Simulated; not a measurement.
**MgBeS3: from a guess to a relaxed structure**

Where does this trial cell of MgBeS3 go when cell and atoms are let free?

Program: an electronic-structure code. Level of theory: DFT PBE, scalar-relativistic, plane waves, PAW. These are calculated values, not measurements.

## (1) The system as given

Symmetry: Pm-3m, No. 221, cubic system. The conventional cell has a = 4.649 Å, b = 4.649 Å, c = 4.649 Å, α = 90.00°, β = 90.00°, γ = 90.00°. Mg (site symmetry m-3m) has 6 S at 2.32 Å as nearest neighbours. Be (site symmetry m-3m) is surrounded by 12 S at 3.29 Å. S (site symmetry 4/mmm) has 2 Mg at 2.32 Å and 4 Be at 3.29 Å as nearest neighbours.

Structure file:

```cif
data_structure
_symmetry_space_group_name_H-M 'P 1'
_symmetry_Int_Tables_number 1
_cell_length_a 4.6491
_cell_length_b 4.6491
_cell_length_c 4.6491
_cell_angle_alpha 90.000
_cell_angle_beta 90.000
_cell_angle_gamma 90.000
_cell_volume 100.49
loop_
_atom_site_label
_atom_site_type_symbol
_atom_site_fract_x
_atom_site_fract_y
_atom_site_fract_z
_atom_site_occupancy
Mg1 Mg 0.50000 0.50000 0.50000 1
Be1 Be 0.00000 0.00000 0.00000 1
S1 S 0.00000 0.50000 0.50000 1
S2 S 0.50000 0.50000 0.00000 1
S3 S 0.50000 0.00000 0.50000 1
```

The cell is invented: species swapped into a database cell of CsYbBr3 (Pm-3m, No. 221), with Be on the Cs sites, Mg on the Yb sites and S on the Br sites. Lengths come from tabulated atomic sizes and are only a guess.

## (2) The guess as it stands, on a coarse mesh

Contents of input.yaml:

```yaml
crystal:
  lattice:
    - [4.64914736, 0.0, 0.0]
    - [0.0, 4.64914736, 0.0]
    - [0.0, 0.0, 4.64914736]
  atoms:
    - { symbol: Mg, position: [0.5, 0.5, 0.5] }
    - { symbol: Be, position: [0.0, 0.0, 0.0] }
    - { symbol: S, position: [0.0, 0.5, 0.5] }
    - { symbol: S, position: [0.5, 0.5, 0.0] }
    - { symbol: S, position: [0.5, 0.0, 0.5] }
basis:
  ecutwfc: 420
kpoints:
  mp_grid: { grid: [4, 4, 4] }
hamiltonian:
  xc: pbe
scf:
  occupations: { method: gaussian, width: 0.1 }
  lower_state_search: "off"
output:
  forces: true
  stress: true
  eigenvalues: true
```

Launch:

```console
> dft run input.yaml --threads 1 --pin off --max-ram 2560MiB --backend cpu --events-out ev --progress --plain --runs-dir out
```

The program printed (excerpt; [...] marks lines left out):

```text
[...]
SCF converged after 7 iterations
Free energy (F): -4719.173763 eV
[...]
E sigma→0 (E₀):  -4719.150533 eV
Entropy (-TS):   -0.046459 eV (-9.292 meV/atom)
Fermi energy:    4.425750 eV
[...]
--- Forces (eV/Å), atoms counted from 1 ---
  atom   1  Mg     0.00000000    -0.00000000     0.00000000
  atom   2  Be    -0.00000000    -0.00000000     0.00000000
  atom   3  S      0.00000000    -0.00000000     0.00000000
  atom   4  S      0.00000000    -0.00000000    -0.00000000
  atom   5  S     -0.00000000    -0.00000000     0.00000000
[...]
--- Stress (GPa, compression-positive) ---
        3.407953       0.000000       0.000000
        0.000000       3.407953       0.000000
        0.000000      -0.000000       3.407953
  P = ⅓ Tr σ = 3.4080 GPa (34.080 kbar)
--- Band table (eV; the first three rows and the last of 10) ---
  k-point 0: bands = ["-69.3033", "-36.0675", "-36.0675", "-36.0675", "-8.8254", "-6.5416", "-6.5416", "0.3554", "0.3554", "0.3554", "3.2648", "3.7826", "3.7826", "3.7826", "4.3157", "4.3157", "4.3157", "9.0301", "9.0301", "9.0301"]
[...]
```

Run time: 1.1 s. Hardware: 1 thread of Arm Neoverse V2, shared host; peak memory 0.3 GiB.

From the probe: pressure 3.4 GPa, largest force 0.00 eV/Å, gap on this mesh none (metal). The coarse relaxation is skipped.

## (3) Final relaxation

input.yaml, as its differences from that of step 2:

```diff
@@ -14,3 +14,3 @@
 kpoints:
-  mp_grid: { grid: [4, 4, 4] }
+  mp_grid: { grid: [8, 8, 8] }
 hamiltonian:
@@ -19,3 +19,2 @@
   occupations: { method: gaussian, width: 0.1 }
-  lower_state_search: "off"
 output:
@@ -24 +23,6 @@
   eigenvalues: true
+relax:
+  adjacent_minimum: "off"
+  f_tol: 0.01
+  max_steps: 80
+  cell: { stress_tol: 0.05 }
```

Launch:

```console
> dft run input.yaml --threads 1 --pin off --max-ram 2560MiB --backend cpu --events-out ev --progress --plain --runs-dir out
```

The program printed:

```text
Warning: RAYON_NUM_THREADS=1 ignored (pool sized by the plan → 1); use --threads N
Engine: dft, aarch64-unknown-linux-gnu
Pseudopotentials: kind: paw
Pseudopotential: Mg, paw, valence charge 10, recommended cutoff 420 eV (normal), Mg.paw
Pseudopotential: Be, paw, valence charge 2, recommended cutoff 420 eV (normal), Be.paw
Pseudopotential: S, paw, valence charge 6, recommended cutoff 420 eV (normal), S.paw
Functional definition: PBE
  parameter kappa = 0.804
  parameter beta = 0.06672455060314922
  exchange = pbe_x(kappa = kappa, mu = beta*pi^2/3)
  correlation = pbe_c(beta = beta)
Crystal: 5 atoms, lattice volume = 100.489 Å³
Basis set: ecut = 420 eV, 1935 PW (Γ), exchange–correlation on 64×64×64 points (8 copies of the dense FFT grid, shifted against one another)
Bands: 20, of which v1, the nominal top of the filled ones, is band 15 counted from 1 (14 counted from 0)
Symmetry: 48 space group operations
Space group: Pm-3m (ITA 221), of the structure as read, at distance tolerance 4.6e-5 Å
k-points: 35 of 512
Non-local potential: Mg, projectors of the file, l = 0: 3, l = 1: 2, l = 2: 1
Non-local potential: Be, projectors of the file, l = 0: 2, l = 1: 2, l = 2: 1
Non-local potential: S, projectors of the file, l = 0: 2, l = 1: 2, l = 2: 2
PAW form: soft (Blöchl's): semilocal exchange-correlation on the pseudo side does not see the compensation charge
PAW one-centre angular grid: Mg, 110 points (default); XC on 64 Gauss nodes
PAW one-centre angular grid: Be, 110 points (default); XC on 64 Gauss nodes
PAW one-centre angular grid: S, 110 points (default); XC on 64 Gauss nodes
Initial density: superposition of atomic densities (neutral atoms: chi_scale 0, normalization atom), corrected by the library's trained network
Initial wavefunctions: pseudopotential atomic-orbital guess
Functional: x = pbe(κ = 0.804, μ = 0.2195149727645171), c = pbe(β = 0.06672455060314922)
SCF iter   1: F=—  HF=-4719.251268 eV  |F-HF|=—  |Δ(HF+E_count)|=         —  Δρ=4.31e-3  dr2=5.97e-2  ethr=1.77e-3  ⟨swp⟩=7.1  Hψ=3682  notcnv=0
preconditioner: auto → Kerker (q_TF=auto, 2.230 Å⁻¹)  [metal: Δε(μ)=0.018 eV  Ē_g=7.334 eV  σ=0.100 eV  W_gap=0.10  n_scr=18 (ndim 8)  ℏωp=17.4 eV  f_vac=0.000  D(μ)=5.96/eV (n_scr^D=56)]
SCF iter   2: F=—  HF=-4719.242220 eV  |F-HF|=—  |Δ(HF+E_count)|=   9.05e-3  Δρ=2.56e-3  dr2=2.10e-2  ethr=1.99e-4  ⟨swp⟩=1.0  Hψ=980  notcnv=0
SCF iter   3: F=—  HF=-4719.238720 eV  |F-HF|=—  |Δ(HF+E_count)|=   3.50e-3  Δρ=4.53e-4  dr2=6.32e-4  ethr=7.02e-5  ⟨swp⟩=1.3  Hψ=701  notcnv=0
SCF iter   4: F=—  HF=-4719.238627 eV  |F-HF|=—  |Δ(HF+E_count)|=   9.33e-5  Δρ=8.57e-5  dr2=8.09e-6  ethr=2.11e-6  ⟨swp⟩=1.3  Hψ=715  notcnv=0
SCF iter   5: F=—  HF=-4719.238720 eV  |F-HF|=—  |Δ(HF+E_count)|=   9.34e-5  Δρ=3.38e-5  dr2=1.70e-6  ethr=2.70e-8  ⟨swp⟩=2.0  Hψ=1217  notcnv=0
SCF iter   6: F=—  HF=-4719.238719 eV  |F-HF|=—  |Δ(HF+E_count)|=   3.86e-7  Δρ=1.17e-5  dr2=2.92e-7  ethr=5.66e-9  ⟨swp⟩=2.3  Hψ=1112  notcnv=0
SCF iter   7: F=-4719.238719 eV  HF=-4719.238719 eV  |F-HF|=1.27e-9  |Δ(HF+E_count)|=   1.70e-8  Δρ=1.13e-6  dr2=2.55e-9  ethr=3.33e-10  ⟨swp⟩=5.0  Hψ=2512  notcnv=0
SCF 1 converged in 7 iterations: F = -4719.238719 eV  dr2 = 2.55e-9
relax step   1: F+E_penalty+E_count = -4719.23871948 eV  Δ(F+E_penalty+E_count) = +0.000e0 eV  max|allowed force component| = 1.507e-29 eV/Å  Δτ_max = 0.0000 Å  P = +3.209 GPa  Ω = 100.489 Å³  (7 SCF iters, dr2 threshold 1.00e-7 eV, accepted)
Crystal: 5 atoms, lattice volume = 104.228 Å³
Basis set: ecut = 420 eV, 2007 PW (Γ), exchange–correlation on 64×64×64 points (8 copies of the dense FFT grid, shifted against one another)
Initial density: handed on by an earlier stage of this run
Initial wavefunctions: those handed on with the density
iter 1 solved again at ethr=5.82e-5 eV; its pass at ethr=3.10e-3 eV (dr2=1.75e-2 eV) is discarded
SCF iter   1: F=—  HF=-4719.293975 eV  |F-HF|=—  |Δ(HF+E_count)|=         —  Δρ=2.35e-3  dr2=1.75e-2  ethr=5.82e-5  ⟨swp⟩=1.0  Hψ=3994  notcnv=0
preconditioner: auto → Kerker (q_TF=auto, 2.217 Å⁻¹)  [metal: Δε(μ)=0.014 eV  Ē_g=7.058 eV  σ=0.100 eV  W_gap=0.08  n_scr=18 (ndim 8)  ℏωp=17.1 eV  f_vac=0.000  D(μ)=6.46/eV (n_scr^D=80)]
SCF iter   2: F=—  HF=-4719.290882 eV  |F-HF|=—  |Δ(HF+E_count)|=   3.09e-3  Δρ=1.38e-3  dr2=7.13e-3  ethr=5.82e-5  ⟨swp⟩=1.0  Hψ=700  notcnv=0
SCF iter   3: F=—  HF=-4719.288899 eV  |F-HF|=—  |Δ(HF+E_count)|=   1.98e-3  Δρ=3.13e-4  dr2=2.01e-4  ethr=2.38e-5  ⟨swp⟩=2.2  Hψ=1096  notcnv=0
SCF iter   4: F=—  HF=-4719.288940 eV  |F-HF|=—  |Δ(HF+E_count)|=   4.09e-5  Δρ=9.41e-5  dr2=1.52e-5  ethr=6.70e-7  ⟨swp⟩=3.0  Hψ=1293  notcnv=0
SCF iter   5: F=—  HF=-4719.288939 eV  |F-HF|=—  |Δ(HF+E_count)|=   1.00e-6  Δρ=2.91e-5  dr2=1.48e-6  ethr=5.07e-8  ⟨swp⟩=2.4  Hψ=1182  notcnv=0
SCF iter   6: F=-4719.288940 eV  HF=-4719.288940 eV  |F-HF|=3.44e-8  |Δ(HF+E_count)|=   5.87e-7  Δρ=8.60e-6  dr2=1.08e-7  ethr=1.67e-9  ⟨swp⟩=5.1  Hψ=3071  notcnv=0
SCF 2 converged in 6 iterations: F = -4719.288940 eV  dr2 = 1.08e-7
relax step   2: F+E_penalty+E_count = -4719.28893960 eV  Δ(F+E_penalty+E_count) = -5.022e-2 eV  max|allowed force component| = 4.421e-30 eV/Å  Δτ_max = 0.0000 Å  P = +1.172 GPa  Ω = 104.228 Å³  energy of the carried Pulay correction = -1.486e-4 eV  (6 SCF iters, dr2 threshold 5.00e-7 eV, accepted)
Crystal: 5 atoms, lattice volume = 106.508 Å³
Basis set: ecut = 420 eV, 2103 PW (Γ), exchange–correlation on 64×64×64 points (8 copies of the dense FFT grid, shifted against one another)
iter 1 solved again at ethr=2.09e-5 eV; its pass at ethr=3.10e-3 eV (dr2=6.27e-3 eV) is discarded
SCF iter   1: F=—  HF=-4719.299520 eV  |F-HF|=—  |Δ(HF+E_count)|=         —  Δρ=1.36e-3  dr2=6.28e-3  ethr=2.09e-5  ⟨swp⟩=1.0  Hψ=4023  notcnv=0
preconditioner: auto → Kerker (q_TF=auto, 2.209 Å⁻¹)  [metal: Δε(μ)=0.014 eV  Ē_g=6.996 eV  σ=0.100 eV  W_gap=0.08  n_scr=18 (ndim 8)  ℏωp=16.9 eV  f_vac=0.000  D(μ)=6.47/eV (n_scr^D=80)]
SCF iter   2: F=—  HF=-4719.298438 eV  |F-HF|=—  |Δ(HF+E_count)|=   1.08e-3  Δρ=8.10e-4  dr2=2.59e-3  ethr=2.09e-5  ⟨swp⟩=1.0  Hψ=700  notcnv=0
SCF iter   3: F=—  HF=-4719.297729 eV  |F-HF|=—  |Δ(HF+E_count)|=   7.09e-4  Δρ=1.83e-4  dr2=7.29e-5  ethr=8.62e-6  ⟨swp⟩=2.2  Hψ=1096  notcnv=0
SCF iter   4: F=—  HF=-4719.297793 eV  |F-HF|=—  |Δ(HF+E_count)|=   6.45e-5  Δρ=5.61e-5  dr2=5.12e-6  ethr=2.43e-7  ⟨swp⟩=2.2  Hψ=1168  notcnv=0
SCF iter   5: F=—  HF=-4719.297793 eV  |F-HF|=—  |Δ(HF+E_count)|=   1.94e-7  Δρ=1.76e-5  dr2=5.64e-7  ethr=1.71e-8  ⟨swp⟩=2.3  Hψ=1203  notcnv=0
SCF iter   6: F=-4719.297794 eV  HF=-4719.297794 eV  |F-HF|=1.90e-8  |Δ(HF+E_count)|=   2.24e-7  Δρ=5.38e-6  dr2=4.72e-8  ethr=1.67e-9  ⟨swp⟩=4.9  Hψ=2895  notcnv=0
SCF 3 converged in 6 iterations: F = -4719.297794 eV  dr2 = 4.72e-8
relax step   3: F+E_penalty+E_count = -4719.29779353 eV  Δ(F+E_penalty+E_count) = -8.854e-3 eV  max|allowed force component| = 4.266e-30 eV/Å  Δτ_max = 0.0000 Å  P = +0.105 GPa  Ω = 106.508 Å³  energy of the carried Pulay correction = -2.366e-4 eV  (6 SCF iters, dr2 threshold 5.00e-7 eV, accepted)
Crystal: 5 atoms, lattice volume = 106.744 Å³
iter 1 solved again at ethr=2.09e-7 eV; its pass at ethr=3.10e-3 eV (dr2=6.27e-5 eV) is discarded
SCF iter   1: F=—  HF=-4719.297798 eV  |F-HF|=—  |Δ(HF+E_count)|=         —  Δρ=1.37e-4  dr2=6.48e-5  ethr=2.09e-7  ⟨swp⟩=2.1  Hψ=3895  notcnv=0
preconditioner: auto → Kerker (q_TF=auto, 2.208 Å⁻¹)  [metal: Δε(μ)=0.014 eV  Ē_g=7.010 eV  σ=0.100 eV  W_gap=0.08  n_scr=18 (ndim 8)  ℏωp=16.9 eV  f_vac=0.000  D(μ)=6.34/eV (n_scr^D=80)]
SCF iter   2: F=—  HF=-4719.297871 eV  |F-HF|=—  |Δ(HF+E_count)|=   7.28e-5  Δρ=8.20e-5  dr2=2.69e-5  ethr=2.09e-7  ⟨swp⟩=1.2  Hψ=802  notcnv=0
SCF iter   3: F=—  HF=-4719.297863 eV  |F-HF|=—  |Δ(HF+E_count)|=   8.15e-6  Δρ=2.12e-5  dr2=1.02e-6  ethr=8.97e-8  ⟨swp⟩=2.0  Hψ=1078  notcnv=0
SCF iter   4: F=—  HF=-4719.297862 eV  |F-HF|=—  |Δ(HF+E_count)|=   3.11e-7  Δρ=1.01e-5  dr2=1.83e-7  ethr=3.41e-9  ⟨swp⟩=2.3  Hψ=1080  notcnv=0
iter 5 did not close the SCF: its close was put off for the readings that it lacked (scf_convergence_deferred on its scf_iter line)
SCF iter   5: F=-4719.297862 eV  HF=-4719.297862 eV  |F-HF|=1.05e-9  |Δ(HF+E_count)|=   2.21e-8  Δρ=2.30e-6  dr2=8.03e-9  ethr=6.09e-10  ⟨swp⟩=2.6  Hψ=1242  notcnv=0
SCF iter   6: F=-4719.297862 eV  HF=-4719.297862 eV  |F-HF|=1.46e-10  |Δ(HF+E_count)|=   3.29e-9  Δρ=5.93e-7  dr2=7.24e-10  ethr=2.68e-11  ⟨swp⟩=1.8  Hψ=2291  notcnv=0
SCF 4 converged in 6 iterations: F = -4719.297862 eV  dr2 = 7.24e-10
relax step   4: F+E_penalty+E_count = -4719.29786227 eV  Δ(F+E_penalty+E_count) = -6.874e-5 eV  max|allowed force component| = 1.202e-29 eV/Å  Δτ_max = 0.0000 Å  P = +0.001 GPa  Ω = 106.744 Å³  energy of the carried Pulay correction = -2.456e-4 eV  (6 SCF iters, dr2 threshold 2.74e-8 eV, accepted)
Initial wavefunctions: pseudopotential atomic-orbital guess (no wavefunctions were taken with the density)
iter 1 solved again at ethr=3.88e-7 eV; its pass at ethr=3.10e-3 eV (dr2=1.16e-4 eV) is discarded
SCF iter   1: F=—  HF=-4719.298024 eV  |F-HF|=—  |Δ(HF+E_count)|=         —  Δρ=4.27e-5  dr2=1.14e-7  ethr=3.88e-7  ⟨swp⟩=3.1  Hψ=5512  notcnv=0
eigensolver tolerance schedule: the retry pair's looser diagonalisation over-reported the residual by 1018.06 of it (diagonalisation noise at 0.15 of the residual, at the tolerance the schedule requests for it); recorded, not acted on — ethr = c·dr2/N_el stays at c = 1.0e-1
preconditioner: auto → Kerker (q_TF=auto, 2.208 Å⁻¹)  [metal: Δε(μ)=0.017 eV  Ē_g=7.013 eV  σ=0.100 eV  W_gap=0.10  n_scr=18 (ndim 8)  ℏωp=16.9 eV  f_vac=0.000  D(μ)=6.32/eV (n_scr^D=80)]
SCF iter   2: F=—  HF=-4719.298124 eV  |F-HF|=—  |Δ(HF+E_count)|=   1.00e-4  Δρ=2.22e-5  dr2=3.89e-8  ethr=3.81e-10  ⟨swp⟩=3.2  Hψ=1629  notcnv=0
SCF iter   3: F=—  HF=-4719.298128 eV  |F-HF|=—  |Δ(HF+E_count)|=   3.91e-6  Δρ=1.26e-5  dr2=1.29e-8  ethr=1.30e-10  ⟨swp⟩=2.3  Hψ=1214  notcnv=0
SCF iter   4: F=—  HF=-4719.298130 eV  |F-HF|=—  |Δ(HF+E_count)|=   1.86e-6  Δρ=4.04e-7  dr2=2.35e-10  ethr=4.30e-11  ⟨swp⟩=2.0  Hψ=1196  notcnv=0
iter 5 did not close the SCF: its close was put off for the readings that it lacked (scf_convergence_deferred on its scf_iter line)
SCF iter   5: F=-4719.298130 eV  HF=-4719.298130 eV  |F-HF|=1.09e-11  |Δ(HF+E_count)|=  2.00e-11  Δρ=1.50e-7  dr2=4.48e-11  ethr=1.00e-12  ⟨swp⟩=2.2  Hψ=1152  notcnv=0
SCF iter   6: F=-4719.298130 eV  HF=-4719.298130 eV  |F-HF|=3.64e-12  |Δ(HF+E_count)|=  4.55e-12  Δρ=7.29e-8  dr2=7.26e-12  ethr=1.00e-12  ⟨swp⟩=3.0  Hψ=2460  notcnv=0
SCF 5 converged in 6 iterations: F = -4719.298130 eV  dr2 = 7.26e-12
relax step   5: F+E_penalty+E_count = -4719.29813024 eV  Δ(F+E_penalty+E_count) = -2.680e-4 eV  max|allowed force component| = 4.981e-30 eV/Å  Δτ_max = 0.0000 Å  P = +0.003 GPa  Ω = 106.744 Å³  stress off target by 2.61e-3 GPa  SCF on the basis re-selected at this cell (its energy is not comparable with the rows above)  (6 SCF iters)
basis re-selected at this cell: Δ(F+E_penalty+E_count) = -2.680e-4 eV, ΔP = +0.002 GPa vs the last step (what re-selecting the basis moved, of the pressure what is left beyond the Pulay correction that the steps carried, after the strain that the cell walked since its last selection, with what the two solves' SCF thresholds leave and, on support functions, any second-order correction that the steps lacked; it is no measure of the basis error at this ecutwfc). This SCF's stress stands 2.61e-3 GPa from its target on what of the cell is left free (relax.cell.stress_tol is 5.00e-2 GPa) and its largest allowed force component is 4.98e-30 eV/Å (relax.f_tol is 1.00e-2 eV/Å): within both
SCF converged after 6 iterations
Free energy (F): -4719.298130 eV
Harris-Foulkes:  -4719.298130 eV  (|F-HF|=3.64e-12)
Internal energy: -4719.266536 eV  (E = F + TS)
E sigma→0 (E₀):  -4719.282333 eV
Entropy (-TS):   -0.031595 eV (-6.319 meV/atom)
Fermi energy:    3.730352 eV
--- Per-component energies (eV) ---
  E_band       = -379.988927
  E_kinetic    = 404.194471
  E_local      = -2495.295113  (includes V_loc(G=0)·N_el)
  E_nonlocal   = 185.822679
  E_hartree    = 939.469445
  E_xc         = -333.600738
  E_vxc        = -311.989267  (∫ρ·V_xc dr)
  E_paw        = -2151.171604  (= ΣΔE_a)
  E_vpaw       = -41.660520  (= ΣTr[D̂ρ^β])
  E_aug_tail   = -0.000002  (compensation charges beyond the density's cutoff)
  E_ewald      = -1268.685673
  E_smearing   = -0.031595  (= −TS)
  E_closure    = 0.000000  (closes the sum)
  Σ components = -4719.298130   (vs F -4719.298130, Δ=0.00e0)
--- Forces (eV/Å), atoms counted from 1 ---
  atom   1  Mg     0.00000000     0.00000000     0.00000000
  atom   2  Be    -0.00000000    -0.00000000    -0.00000000
  atom   3  S     -0.00000000     0.00000000    -0.00000000
  atom   4  S      0.00000000    -0.00000000     0.00000000
  atom   5  S      0.00000000     0.00000000     0.00000000
  max |Σ_I F_I| component: 6.65e-30 eV/Å
--- Stress (GPa, compression-positive) ---
        0.002612      -0.000000      -0.000000
       -0.000000       0.002612       0.000000
       -0.000000       0.000000       0.002612
  P = ⅓ Tr σ = 0.0026 GPa (0.026 kbar)
--- Band table (eV; the first three rows and the last of 35) ---
  k-point 0: bands = ["-70.0045", "-36.7659", "-36.7659", "-36.7659", "-9.1290", "-7.1083", "-7.1083", "0.0112", "0.0112", "0.0112", "2.6875", "3.2016", "3.2016", "3.2016", "3.6852", "3.6852", "3.6852", "8.2681", "8.2681", "8.2681"]
  k-point 1: bands = ["-70.0045", "-36.7660", "-36.7659", "-36.7659", "-9.0736", "-7.1912", "-7.1032", "0.0529", "0.0741", "0.0741", "2.6230", "3.1042", "3.1042", "3.1144", "3.6228", "3.6228", "3.7029", "7.9732", "8.1158", "8.1158"]
  k-point 2: bands = ["-70.0045", "-36.7662", "-36.7659", "-36.7659", "-8.9166", "-7.4137", "-7.0909", "0.2023", "0.2504", "0.2504", "2.2412", "2.7524", "2.7524", "2.9181", "3.5969", "3.5969", "4.0308", "7.3318", "7.8192", "7.8192"]
  k-point 34: bands = ["-70.0045", "-36.7664", "-36.7664", "-36.7664", "-7.7119", "-7.7119", "-7.7119", "-1.7545", "0.2279", "0.2279", "0.2279", "2.5613", "3.3693", "3.3693", "4.5240", "4.5240", "4.5240", "8.3648", "8.3648", "8.3648"]
--- Relaxed structure (4 steps of the walk, 4 accepted, 1 SCFs on fresh bases) ---
  F+E_penalty+E_count = -4719.29813024 eV   max|allowed force component| = 4.981e-30 eV/Å   (the final SCF, on the basis selected at the relaxed cell)
  cell:  # Å, volume = 106.7444 Å³
    - [4.743675737001296, 2.1666711874356403e-34, 5.9382839951939775e-34]
    - [2.1666711874356403e-34, 4.743675737001296, -6.419766481290785e-35]
    - [1.1074097180226604e-33, -6.419766481290785e-35, 4.743675737001296]
  atoms:
    - { symbol: Mg, position: [0.5, 0.5, 0.5] }
    - { symbol: Be, position: [-1.9849692002108614e-35, -7.680967774722945e-36, 1.9849692001827614e-36] }
    - { symbol: S, position: [8.630300870856223e-37, 0.5, 0.5] }
    - { symbol: S, position: [0.5, 0.5, -1.035636104452811e-36] }
    - { symbol: S, position: [0.5, 1.3808481392905027e-36, 0.5] }
```

Wall time 17 s (1 thread of Arm Neoverse V2, shared host); peak memory 0.37 GiB.

The steps of the relaxation:

| step | energy from step 1 (eV/cell) | largest force component (eV/Å) | pressure (GPa) | volume (Å³) |
| --- | --- | --- | --- | --- |
| 1 | 0.0000 | 0.0000 | 3.21 | 100.49 |
| 2 | -0.0502 | 0.0000 | 1.17 | 104.23 |
| 3 | -0.0591 | 0.0000 | 0.10 | 106.51 |
| 4 | -0.0591 | 0.0000 | 0.00 | 106.74 |
| 5 | -0.0594 | 0.0000 | 0.00 | 106.74 |

Step 1 is the start. Step 5 repeats the geometry before it on a plane-wave basis chosen anew for that cell, so its energy need not be comparable with the rows above.

|  | before | after | change |
| --- | --- | --- | --- |
| a (Å) | 4.649 | 4.744 | +2.0 % |
| b (Å) | 4.649 | 4.744 | +2.0 % |
| c (Å) | 4.649 | 4.744 | +2.0 % |
| volume (Å³/atom) | 20.10 | 21.35 | +6.2 % |
| shortest distance (Å) | 2.325 | 2.372 | +2.0 % |
| space group (0.01 Å) | Pm-3m | Pm-3m | same |

The run keeps the 48 symmetry operations of the start, so it could not have lowered the symmetry.

(Part 1 of 2 ends here.)
